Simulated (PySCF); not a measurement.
**SbP: changing the method**

Starting from one script, swap the method and compare what comes out for SbP.

Computed with PySCF 2.14.0. Level: method and basis as typed in the scripts.

2 further runs of the same task are left out: 2 for a known fault of the program.

## Step 1: Starting geometry

SbP: 2 atoms, charge 0, spin multiplicity 1.

Bond lengths: Sb1–P2 2.794 Å.

## Step 2: The run that the others are compared with

input.py

```python
from pyscf import gto, dft

mol = gto.M(
    atom='Sb 0 0 0; P 0 0 2.794',
    basis='def2-svp',
    ecp={'Sb': 'def2-svp'},
    charge=0,
    spin=0,
    verbose=4,
)
mf = dft.RKS(mol, xc='hse06')
mf.kernel()
mf.mulliken_pop()
mf.dip_moment()
print('orbital energies (hartree):', mf.mo_energy[..., max(0, mol.nelec[1]-3):mol.nelec[0]+3].round(4))
```

On the command line:

```
$ OMP_NUM_THREADS=1 python input.py
```

Its log is not repeated here.

In short: E(SCF) = -581.295341 Eh, μ = 1.51 D.

The bond length is a typed value, not an optimised one.

## Step 3: Gradient

Run 1 changes step after the SCF: analyze → gradient.

Changes to input.py since step 2:

```diff
@@ -12,3 +12,5 @@
 mf.kernel()
-mf.mulliken_pop()
+g = mf.nuc_grad_method()
+g.grid_response = True
+g.kernel()
 mf.dip_moment()
```

On the command line:

```
$ OMP_NUM_THREADS=1 python input.py
```

Standard output, cut to the lines that bear on the results:

```text
[lines on the frontier levels of each cycle are left out]
PySCF version 2.14.0

[INPUT] verbose = 4
[INPUT] num. atoms = 2
[INPUT] num. electrons = 38
[INPUT] charge = 0
[INPUT] spin (= nelec alpha-beta = 2S) = 0
[INPUT] symmetry False subgroup None
[INPUT] Mole.unit = angstrom
[INPUT] Symbol           X                Y                Z      unit          X                Y                Z       unit  Magmom
[INPUT]  1 Sb     0.000000000000   0.000000000000   0.000000000000 AA    0.000000000000   0.000000000000   0.000000000000 Bohr   0.0
[INPUT]  2 P      0.000000000000   0.000000000000   2.794000000000 AA    0.000000000000   0.000000000000   5.279894792035 Bohr   0.0

nuclear repulsion = 65.3422110835362
number of shells = 18
number of NR pGTOs = 97
number of NR cGTOs = 44
basis = def2-svp
ecp = {'Sb': 'def2-svp'}

******** <class 'pyscf.dft.rks.RKS'> ********
method = RKS
initial guess = minao
damping factor = 0
level_shift factor = 0
DIIS = <class 'pyscf.scf.diis.CDIIS'>
diis_start_cycle = 1
diis_space = 8
diis_damp = 0
SCF conv_tol = 1e-09
SCF conv_tol_grad = None
SCF max_cycles = 50
direct_scf = True
direct_scf_tol = 1e-13
XC library pyscf.dft.libxc version 7.0.0
    S. Lehtola, C. Steigemann, M. J.T. Oliveira, and M. A.L. Marques.,  SoftwareX 7, 1–5 (2018)
XC functionals = hse06
    J. Heyd, G. E. Scuseria, and M. Ernzerhof.,  J. Chem. Phys. 118, 8207 (2003)
    J. Heyd, G. E. Scuseria, and M. Ernzerhof.,  J. Chem. Phys. 124, 219906 (2006)
    A. V. Krukau, O. A. Vydrov, A. F. Izmaylov, and G. E. Scuseria.,  J. Chem. Phys. 125, 224106 (2006)
radial grids:
    Treutler-Ahlrichs [JCP 102, 346 (1995); DOI:10.1063/1.469408] (M4) radial grids

becke partition: Becke, JCP 88, 2547 (1988); DOI:10.1063/1.454033
pruning grids: <function nwchem_prune>
grids dens level: 3
symmetrized grids: False
atomic radii adjust function: <function treutler_atomic_radii_adjust>
small_rho_cutoff = 0
Set gradient conv threshold to 3.16228e-05
Initial guess from minao.
tot grids = 41144
init E= -556.087396597403
cycle= 1 E= -578.015120207216  delta_E= -21.9  |g|= 2.71  |ddm|= 9.95
cycle= 2 E= -490.3405531838  delta_E= 87.7  |g|= 12.1  |ddm|= 17.9
cycle= 3 E= -578.784764642656  delta_E= -88.4  |g|= 1.99  |ddm|= 15.9
cycle= 4 E= -579.839053155365  delta_E= -1.05  |g|= 1.23  |ddm|= 4.64
cycle= 5 E= -579.762932827008  delta_E= 0.0761  |g|= 1.41  |ddm|= 3.84
cycle= 6 E= -580.508104618031  delta_E= -0.745  |g|= 1.09  |ddm|= 1.12
cycle= 7 E= -580.513287328601  delta_E= -0.00518  |g|= 1.11  |ddm|= 0.242
cycle= 8 E= -580.176275469901  delta_E= 0.337  |g|= 1.26  |ddm|= 0.48
cycle= 9 E= -580.512106270177  delta_E= -0.336  |g|= 1.12  |ddm|= 0.471
cycle= 10 E= -580.511935183375  delta_E= 0.000171  |g|= 1.12  |ddm|= 0.0294
cycle= 11 E= -580.590252705315  delta_E= -0.0783  |g|= 1.08  |ddm|= 0.103
cycle= 12 E= -581.133018952755  delta_E= -0.543  |g|= 0.583  |ddm|= 1.99
cycle= 13 E= -581.291350800607  delta_E= -0.158  |g|= 0.099  |ddm|= 0.761
cycle= 14 E= -581.292582160263  delta_E= -0.00123  |g|= 0.0797  |ddm|= 0.0292
cycle= 15 E= -581.295074452227  delta_E= -0.00249  |g|= 0.0251  |ddm|= 0.0588
cycle= 16 E= -581.295339442896  delta_E= -0.000265  |g|= 0.00208  |ddm|= 0.0241
cycle= 17 E= -581.295341250768  delta_E= -1.81e-06  |g|= 0.000395  |ddm|= 0.00191
cycle= 18 E= -581.295341247398  delta_E= 3.37e-09  |g|= 0.000403  |ddm|= 0.000218
cycle= 19 E= -581.295341316786  delta_E= -6.94e-08  |g|= 9.5e-07  |ddm|= 0.000416
cycle= 20 E= -581.295341316782  delta_E= 3.87e-12  |g|= 2.58e-06  |ddm|= 3.92e-06
Extra cycle  E= -581.295341316464  delta_E= 3.18e-10  |g|= 2.74e-05  |ddm|= 3.13e-05
converged SCF energy = -581.295341316464

******** <class 'pyscf.grad.rks.Gradients'> for <class 'pyscf.dft.rks.RKS'> ********
unit = Eh/Bohr
grid_response = True
--------------- RKS gradients ---------------
         x                y                z
0 Sb    -0.0000000000    -0.0000000000    -0.0978715253
1 P     0.0000000000     0.0000000000     0.0978715253
----------------------------------------------
Dipole moment(X, Y, Z, Debye): -0.00000, -0.00000, -1.51085
orbital energies (hartree): [-0.2529 -0.2171 -0.2171 -0.1494 -0.1494 -0.0669]
```

It took 9.9 s on 1 thread of Arm Neoverse V1, shared host; peak memory 0.27 GiB.

Outcome: E(SCF) = -581.295341 Eh (no change), μ = 1.51 D, gradient on the second atom 0.0979 Eh/bohr.

## Step 4: Scan

Run 2 changes functional: hse06 → scan.

Changes to input.py since step 2:

```diff
@@ -10,3 +10,3 @@
 )
-mf = dft.RKS(mol, xc='hse06')
+mf = dft.RKS(mol, xc='scan')
 mf.kernel()
```

On the command line:

```
$ OMP_NUM_THREADS=1 python input.py
```

Standard output:

```text
[... 36 set-up lines left out, the same as in an earlier log ...]
XC functionals = scan
    J. Sun, A. Ruzsinszky, and J. P. Perdew.,  Phys. Rev. Lett. 115, 036402 (2015)
    J. Sun, A. Ruzsinszky, and J. P. Perdew.,  Phys. Rev. Lett. 115, 036402 (2015)
[... 12 set-up lines left out, the same as in an earlier log ...]
init E= -556.396446141038
  HOMO = -0.776293633723924  LUMO = -0.487003842335916  gap/eV = 7.87198
cycle= 1 E= -578.153782432242  delta_E= -21.8  |g|= 2.82  |ddm|= 9.99
  HOMO = -0.0562078115669234  LUMO = 0.116258154676665  gap/eV = 4.69304
cycle= 2 E= -488.318655354235  delta_E= 89.8  |g|= 10.6  |ddm|= 18.2
  HOMO = -0.157894627952153  LUMO = 0.0681734629806644  gap/eV = 6.15163
cycle= 3 E= -579.584415837048  delta_E= -91.3  |g|=  1.6  |ddm|= 16.7
  HOMO = -0.14755417516232  LUMO = 0.0646037668701193  gap/eV = 5.77311
cycle= 4 E= -579.436566035737  delta_E= 0.148  |g|= 1.45  |ddm|= 4.44
  HOMO = -0.245930407977947  LUMO = -0.102216291313642  gap/eV = 3.91066
cycle= 5 E= -580.449705483215  delta_E= -1.01  |g|= 1.23  |ddm|= 3.93
  HOMO = -0.226590237607356  LUMO = -0.114592727858937  gap/eV = 3.04761
cycle= 6 E= -580.580862143536  delta_E= -0.131  |g|= 1.19  |ddm|= 0.426
  HOMO = -0.233989283650772  LUMO = -0.121657744918335  gap/eV = 3.05670
cycle= 7 E= -580.613097526066  delta_E= -0.0322  |g|= 1.17  |ddm|= 0.134
  HOMO = -0.239967623576598  LUMO = -0.113679405424084  gap/eV = 3.43648
cycle= 8 E= -580.513624343387  delta_E= 0.0995  |g|= 1.21  |ddm|= 0.153
  HOMO = -0.23352128003271  LUMO = -0.11866060818565  gap/eV = 3.12552
cycle= 9 E= -580.525759693915  delta_E= -0.0121  |g|= 1.22  |ddm|= 0.151
  HOMO = -0.224799968582561  LUMO = -0.114431452813381  gap/eV = 3.00328
cycle= 10 E= -580.567009223234  delta_E= -0.0412  |g|=  1.2  |ddm|= 0.116
  HOMO = -0.2003697766157  LUMO = -0.14086369166057  gap/eV = 1.61924
cycle= 11 E= -581.310130819305  delta_E= -0.743  |g|= 0.652  |ddm|= 1.08
  HOMO = -0.212480023909139  LUMO = -0.150011021485312  gap/eV = 1.69987
cycle= 12 E= -581.091709207763  delta_E= 0.218  |g|= 0.882  |ddm|= 1.74
  HOMO = -0.208323216428264  LUMO = -0.157471869246039  gap/eV = 1.38374
cycle= 13 E= -581.473492140851  delta_E= -0.382  |g|= 0.298  |ddm|= 0.783
  HOMO = -0.210735439691688  LUMO = -0.1597683612412  gap/eV = 1.38688
cycle= 14 E= -581.512170605192  delta_E= -0.0387  |g|= 0.0282  |ddm|= 0.357
  HOMO = -0.211078394086858  LUMO = -0.160090016729018  gap/eV = 1.38746
cycle= 15 E= -581.512306496089  delta_E= -0.000136  |g|= 0.0212  |ddm|= 0.0267
  HOMO = -0.210773320183511  LUMO = -0.159806786551869  gap/eV = 1.38687
cycle= 16 E= -581.512489095696  delta_E= -0.000183  |g|= 0.00451  |ddm|= 0.0177
  HOMO = -0.2108542723601  LUMO = -0.15988042375021  gap/eV = 1.38707
cycle= 17 E= -581.512497192449  delta_E= -8.1e-06  |g|= 0.0011  |ddm|= 0.00356
  HOMO = -0.210836953126265  LUMO = -0.159865127833834  gap/eV = 1.38701
cycle= 18 E= -581.512497702525  delta_E= -5.1e-07  |g|= 0.000192  |ddm|= 0.00138
  HOMO = -0.210843860707753  LUMO = -0.159869433408754  gap/eV = 1.38708
cycle= 19 E= -581.512497702084  delta_E= 4.4e-10  |g|= 0.000193  |ddm|= 0.000119
  HOMO = -0.210844106040181  LUMO = -0.159869860640467  gap/eV = 1.38708
cycle= 20 E= -581.512497717843  delta_E= -1.58e-08  |g|= 1.33e-05  |ddm|= 0.000188
  HOMO = -0.21084409864157  LUMO = -0.159869747781889  gap/eV = 1.38708
cycle= 21 E= -581.51249771792  delta_E= -7.69e-11  |g|= 4.29e-07  |ddm|= 1.54e-05
  HOMO = -0.210844061447623  LUMO = -0.159869714725684  gap/eV = 1.38708
Extra cycle  E= -581.512497717903  delta_E= 1.68e-11  |g|= 6.29e-06  |ddm|= 7.03e-06
converged SCF energy = -581.512497717903
 ** Mulliken pop  **
pop of  0 Sb 4s           2.11250
pop of  0 Sb 5s          -0.07380
pop of  0 Sb 6s           1.39847
pop of  0 Sb 7s           0.52434
pop of  0 Sb 4px          0.98898
pop of  0 Sb 4py          0.98898
pop of  0 Sb 4pz          0.98603
pop of  0 Sb 5px          1.01772
pop of  0 Sb 5py          1.01772
pop of  0 Sb 5pz          1.02151
pop of  0 Sb 6px          0.46244
pop of  0 Sb 6py          0.46244
pop of  0 Sb 6pz          0.54271
pop of  0 Sb 7px          0.51714
pop of  0 Sb 7py          0.51714
pop of  0 Sb 7pz          0.40345
pop of  0 Sb 4dxy         1.95143
pop of  0 Sb 4dyz         1.95135
pop of  0 Sb 4dz^2        1.95047
pop of  0 Sb 4dxz         1.95135
pop of  0 Sb 4dx2-y2      1.95143
pop of  0 Sb 5dxy         0.04857
pop of  0 Sb 5dyz         0.05315
pop of  0 Sb 5dz^2        0.06418
pop of  0 Sb 5dxz         0.05315
pop of  0 Sb 5dx2-y2      0.04857
pop of  1 P 1s            1.99954
pop of  1 P 2s            1.98901
pop of  1 P 3s            1.31890
pop of  1 P 4s            0.66249
pop of  1 P 2px           1.97371
pop of  1 P 2py           1.97371
pop of  1 P 2pz           1.97476
pop of  1 P 3px           0.37881
pop of  1 P 3py           0.37881
pop of  1 P 3pz           0.44309
pop of  1 P 4px           0.65469
pop of  1 P 4py           0.65469
pop of  1 P 4pz           0.67562
pop of  1 P 3dxy         -0.00000
pop of  1 P 3dyz          0.00201
pop of  1 P 3dz^2         0.00671
pop of  1 P 3dxz          0.00201
pop of  1 P 3dx2-y2      -0.00000
 ** Mulliken atomic charges  **
charge of    0Sb =      0.08857
charge of    1P =     -0.08857
Dipole moment(X, Y, Z, Debye): -0.00000, -0.00000, -1.53256
orbital energies (hartree): [-0.2424 -0.2108 -0.2108 -0.1599 -0.1599 -0.0764]
```

It took 4.9 s on 1 thread of Arm Neoverse V1, shared host.

This run: E(SCF) = -581.512498 Eh, μ = 1.53 D.

## Step 5: UKS

Run 3 changes SCF type: RKS → UKS.

input.py

```python
from pyscf import gto, dft

mol = gto.M(
    atom='Sb 0 0 0; P 0 0 2.794',
    basis='def2-svp',
    ecp={'Sb': 'def2-svp'},
    charge=0,
    spin=0,
    verbose=4,
)
mf = dft.UKS(mol, xc='hse06')
mf.kernel()
mf.mulliken_pop()
mf.dip_moment()
print('orbital energies (hartree):', [e[max(0, n-3):n+3].round(4) for e, n in zip(mf.mo_energy, mol.nelec)])
```

On the command line:

```
$ OMP_NUM_THREADS=1 python input.py
```

Standard output:

```text
[... 20 set-up lines left out, the same as in an earlier log ...]
******** <class 'pyscf.dft.uks.UKS'> ********
method = UKS
[... 12 set-up lines left out, the same as in an earlier log ...]
number electrons alpha = 19  beta = 19
[... 17 set-up lines left out, the same as in an earlier log ...]
init E= -556.076072346533
[... the frontier-level lines of each cycle are left out ...]
cycle= 1 E= -578.018091290156  delta_E= -21.9  |g|= 1.91  |ddm|= 7.04
cycle= 2 E= -490.424615118507  delta_E= 87.6  |g|=  8.6  |ddm|= 12.6
cycle= 3 E= -578.767234916555  delta_E= -88.3  |g|= 1.42  |ddm|= 11.2
cycle= 4 E= -579.853213625415  delta_E= -1.09  |g|= 0.869  |ddm|= 3.28
cycle= 5 E= -579.753840009178  delta_E= 0.0994  |g|=    1  |ddm|= 2.71
cycle= 6 E= -580.513173658275  delta_E= -0.759  |g|= 0.77  |ddm|= 0.806
cycle= 7 E= -580.515802392229  delta_E= -0.00263  |g|= 0.786  |ddm|= 0.172
cycle= 8 E= -580.181942982026  delta_E= 0.334  |g|= 0.888  |ddm|= 0.335
cycle= 9 E= -580.516208837022  delta_E= -0.334  |g|= 0.789  |ddm|= 0.331
cycle= 10 E= -580.518241878777  delta_E= -0.00203  |g|= 0.789  |ddm|= 0.0218
cycle= 11 E= -580.59319651496  delta_E= -0.075  |g|= 0.76  |ddm|= 0.0701
cycle= 12 E= -580.952076120097  delta_E= -0.359  |g|= 0.569  |ddm|= 1.58
cycle= 13 E= -581.295157861915  delta_E= -0.343  |g|= 0.018  |ddm|=  0.7
cycle= 14 E= -581.294026605532  delta_E= 0.00113  |g|= 0.0389  |ddm|= 0.0423
cycle= 15 E= -581.295034434209  delta_E= -0.00101  |g|= 0.0189  |ddm|= 0.0223
cycle= 16 E= -581.295341420881  delta_E= -0.000307  |g|= 0.00159  |ddm|= 0.0186
cycle= 17 E= -581.295346059413  delta_E= -4.64e-06  |g|= 0.00117  |ddm|= 0.0044
cycle= 18 E= -581.295341212779  delta_E= 4.85e-06  |g|= 0.00142  |ddm|= 0.00516
cycle= 19 E= -581.295340964135  delta_E= 2.49e-07  |g|= 0.000644  |ddm|= 0.00552
cycle= 20 E= -581.295341308775  delta_E= -3.45e-07  |g|= 9.79e-05  |ddm|= 0.000606
cycle= 21 E= -581.295341316762  delta_E= -7.99e-09  |g|= 5.24e-06  |ddm|= 9.64e-05
cycle= 22 E= -581.295341316786  delta_E= -2.47e-11  |g|= 1.6e-07  |ddm|= 6.11e-06
Extra cycle  E= -581.295341316784  delta_E= 2.27e-12  |g|= 1.09e-06  |ddm|= 1.49e-06
converged SCF energy = -581.295341316784  <S^2> = 4.2383874e-12  2S+1 = 1
 ** Mulliken pop       alpha | beta **
pop of  0 Sb 4s        1.05507 | 1.05507
pop of  0 Sb 5s       -0.03655 | -0.03655
pop of  0 Sb 6s        0.69219 | 0.69219
pop of  0 Sb 7s        0.26932 | 0.26932
pop of  0 Sb 4px       0.49487 | 0.49487
pop of  0 Sb 4py       0.49487 | 0.49487
pop of  0 Sb 4pz       0.49311 | 0.49311
pop of  0 Sb 5px       0.50768 | 0.50768
pop of  0 Sb 5py       0.50768 | 0.50768
pop of  0 Sb 5pz       0.50996 | 0.50996
pop of  0 Sb 6px       0.22000 | 0.22001
pop of  0 Sb 6py       0.22000 | 0.22001
pop of  0 Sb 6pz       0.26576 | 0.26576
pop of  0 Sb 7px       0.27018 | 0.27018
pop of  0 Sb 7py       0.27018 | 0.27018
pop of  0 Sb 7pz       0.21555 | 0.21555
pop of  0 Sb 4dxy      0.97768 | 0.97768
pop of  0 Sb 4dyz      0.97762 | 0.97762
pop of  0 Sb 4dz^2     0.97715 | 0.97715
pop of  0 Sb 4dxz      0.97762 | 0.97762
pop of  0 Sb 4dx2-y2    0.97768 | 0.97768
pop of  0 Sb 5dxy      0.02232 | 0.02232
pop of  0 Sb 5dyz      0.02537 | 0.02537
pop of  0 Sb 5dz^2     0.03071 | 0.03071
pop of  0 Sb 5dxz      0.02537 | 0.02537
pop of  0 Sb 5dx2-y2    0.02232 | 0.02232
pop of  1 P 1s        0.99979 | 0.99979
pop of  1 P 2s        0.99429 | 0.99429
pop of  1 P 3s        0.67952 | 0.67952
pop of  1 P 4s        0.30695 | 0.30695
pop of  1 P 2px       0.98659 | 0.98659
pop of  1 P 2py       0.98659 | 0.98659
pop of  1 P 2pz       0.98712 | 0.98712
pop of  1 P 3px       0.18463 | 0.18463
pop of  1 P 3py       0.18463 | 0.18463
pop of  1 P 3pz       0.21703 | 0.21703
pop of  1 P 4px       0.33179 | 0.33179
pop of  1 P 4py       0.33179 | 0.33179
pop of  1 P 4pz       0.33943 | 0.33943
pop of  1 P 3dxy      0.00000 | 0.00000
pop of  1 P 3dyz      0.00125 | 0.00125
pop of  1 P 3dz^2     0.00360 | 0.00360
pop of  1 P 3dxz      0.00125 | 0.00125
pop of  1 P 3dx2-y2    0.00000 | 0.00000
In total            19.00000 | 19.00000
 ** Mulliken atomic charges   ( Nelec_alpha | Nelec_beta ) **
charge of  0Sb =      0.07254  (    11.46373     11.46373 )
charge of  1P =     -0.07254  (     7.53627      7.53627 )
Dipole moment(X, Y, Z, Debye): -0.00000, -0.00000, -1.51147
orbital energies (hartree): [array([-0.2529, -0.2171, -0.2171, -0.1494, -0.1494, -0.0669]), array([-0.2529, -0.2171, -0.2171, -0.1494, -0.1494, -0.0669])]
```

Wall time 12 s (1 thread of Arm Neoverse V1, shared host).

Result: E(SCF) = -581.295341 Eh (no change), μ = 1.51 D.

## Step 6: Camb3lyp

Run 4 changes functional: hse06 → camb3lyp.

Changes to input.py since step 2:

```diff
@@ -10,3 +10,3 @@
 )
-mf = dft.RKS(mol, xc='hse06')
+mf = dft.RKS(mol, xc='camb3lyp')
 mf.kernel()
```

On the command line:

```
$ OMP_NUM_THREADS=1 python input.py
```

Standard output:

```text
[... 36 set-up lines left out, the same as in an earlier log ...]
XC functionals = camb3lyp
    T. Yanai, D. P. Tew, and N. C. Handy.,  Chem. Phys. Lett. 393, 51 (2004)
[... 12 set-up lines left out, the same as in an earlier log ...]
init E= -555.982905059266
  HOMO = -0.809581134345287  LUMO = -0.476368439493946  gap/eV = 9.06718
cycle= 1 E= -578.396045487406  delta_E= -22.4  |g|=  2.6  |ddm|= 9.71
  HOMO = -0.0424643759297085  LUMO = -0.00458769155252217  gap/eV = 1.03068
cycle= 2 E= -569.214694386574  delta_E= 9.18  |g|= 6.92  |ddm|= 16.6
  HOMO = -0.146806178913366  LUMO = 0.0683232716513067  gap/eV = 5.85397
cycle= 3 E= -579.170262354752  delta_E= -9.96  |g|= 1.96  |ddm|= 14.8
  HOMO = -0.171939801799253  LUMO = -0.015476653827609  gap/eV = 4.25758
cycle= 4 E= -580.271088661281  delta_E= -1.1  |g|= 1.19  |ddm|= 4.17
  HOMO = -0.279112942506377  LUMO = -0.111932656651311  gap/eV = 4.54921
cycle= 5 E= -580.482907791731  delta_E= -0.212  |g|=  1.2  |ddm|= 3.13
  HOMO = -0.265600199152252  LUMO = -0.132081930110826  gap/eV = 3.63322
cycle= 6 E= -581.165711705813  delta_E= -0.683  |g|= 0.668  |ddm|= 1.02
  HOMO = -0.273271897212476  LUMO = -0.103503574129061  gap/eV = 4.61963
cycle= 7 E= -581.214897241954  delta_E= -0.0492  |g|= 0.597  |ddm|= 0.183
  HOMO = -0.276238047066547  LUMO = -0.105165184094053  gap/eV = 4.65513
cycle= 8 E= -581.223124740253  delta_E= -0.00823  |g|= 0.582  |ddm|= 0.0312
  HOMO = -0.269927768642218  LUMO = -0.105724326860168  gap/eV = 4.46820
cycle= 9 E= -581.28122587781  delta_E= -0.0581  |g|= 0.463  |ddm|= 0.174
  HOMO = -0.267018874948649  LUMO = -0.104036917829184  gap/eV = 4.43496
cycle= 10 E= -581.361651960551  delta_E= -0.0804  |g|= 0.175  |ddm|= 0.342
  HOMO = -0.264758270742172  LUMO = -0.102055797947551  gap/eV = 4.42736
cycle= 11 E= -581.371190229157  delta_E= -0.00954  |g|= 0.0853  |ddm|= 0.103
  HOMO = -0.263819080613648  LUMO = -0.10157004939827  gap/eV = 4.41502
cycle= 12 E= -581.373856317508  delta_E= -0.00267  |g|= 0.0368  |ddm|= 0.0768
  HOMO = -0.263023886086446  LUMO = -0.100811040998867  gap/eV = 4.41404
cycle= 13 E= -581.37448338701  delta_E= -0.000627  |g|= 0.00144  |ddm|= 0.0643
  HOMO = -0.263043518732985  LUMO = -0.100874958973148  gap/eV = 4.41283
cycle= 14 E= -581.374484681028  delta_E= -1.29e-06  |g|= 9.95e-05  |ddm|= 0.00305
  HOMO = -0.263048807655982  LUMO = -0.100872775333566  gap/eV = 4.41303
cycle= 15 E= -581.374484706826  delta_E= -2.58e-08  |g|= 4.02e-05  |ddm|= 0.000856
  HOMO = -0.263050748528357  LUMO = -0.100872209902175  gap/eV = 4.41310
cycle= 16 E= -581.37448470751  delta_E= -6.84e-10  |g|= 1.22e-06  |ddm|= 4.92e-05
  HOMO = -0.263050739228426  LUMO = -0.100872167052458  gap/eV = 4.41310
Extra cycle  E= -581.374484707508  delta_E= 1.82e-12  |g|= 2.89e-06  |ddm|= 4.47e-06
converged SCF energy = -581.374484707508
 ** Mulliken pop  **
pop of  0 Sb 4s           2.11055
pop of  0 Sb 5s          -0.07338
pop of  0 Sb 6s           1.38156
pop of  0 Sb 7s           0.53427
pop of  0 Sb 4px          0.98950
pop of  0 Sb 4py          0.98950
pop of  0 Sb 4pz          0.98584
pop of  0 Sb 5px          1.01513
pop of  0 Sb 5py          1.01513
pop of  0 Sb 5pz          1.01992
pop of  0 Sb 6px          0.44118
pop of  0 Sb 6py          0.44118
pop of  0 Sb 6pz          0.53824
pop of  0 Sb 7px          0.54584
pop of  0 Sb 7py          0.54584
pop of  0 Sb 7pz          0.43330
pop of  0 Sb 4dxy         1.95436
pop of  0 Sb 4dyz         1.95425
pop of  0 Sb 4dz^2        1.95326
pop of  0 Sb 4dxz         1.95425
pop of  0 Sb 4dx2-y2      1.95436
pop of  0 Sb 5dxy         0.04564
pop of  0 Sb 5dyz         0.05349
pop of  0 Sb 5dz^2        0.06372
pop of  0 Sb 5dxz         0.05349
pop of  0 Sb 5dx2-y2      0.04564
pop of  1 P 1s            1.99956
pop of  1 P 2s            1.98751
pop of  1 P 3s            1.36458
pop of  1 P 4s            0.59751
pop of  1 P 2px           1.97259
pop of  1 P 2py           1.97259
pop of  1 P 2pz           1.97390
pop of  1 P 3px           0.37032
pop of  1 P 3py           0.37032
pop of  1 P 3pz           0.44752
pop of  1 P 4px           0.65451
pop of  1 P 4py           0.65451
pop of  1 P 4pz           0.67446
pop of  1 P 3dxy          0.00000
pop of  1 P 3dyz          0.00319
pop of  1 P 3dz^2         0.00767
pop of  1 P 3dxz          0.00319
pop of  1 P 3dx2-y2       0.00000
 ** Mulliken atomic charges  **
charge of    0Sb =      0.05396
charge of    1P =     -0.05396
Dipole moment(X, Y, Z, Debye):  0.00000,  0.00000, -1.42633
orbital energies (hartree): [-0.3032 -0.2631 -0.2631 -0.1009 -0.1009 -0.0149]
```

Run time: 6.7 s. Hardware: 1 thread of Arm Neoverse V1, shared host.

Outcome: E(SCF) = -581.374485 Eh, μ = 1.43 D.

## Step 7: All runs together

| run | E(SCF) (hartree) | from base (eV) | cycles | gap (eV) | SCF dipole (D) |
| --- | --- | --- | --- | --- | --- |
| base | -581.295341 | 0 | 20 | 1.84 | 1.51 |
| gradient | -581.295341 | 0.0000 | 20 | 1.84 | 1.51 |
| scan | -581.512498 | not comparable | 21 | 1.39 | 1.53 |
| UKS | -581.295341 | 0.0000 | 22 | 1.84 | 1.51 |
| camb3lyp | -581.374485 | not comparable | 16 | 4.41 | 1.43 |

Wall time on 1 thread of Arm Neoverse V1, shared host, start-up included: base 10 s; gradient 9.9 s; scan 4.9 s; UKS 12 s; camb3lyp 6.7 s.

**Reading.** With UKS the SCF ends at the base energy. A lower total energy from another functional means nothing by itself.
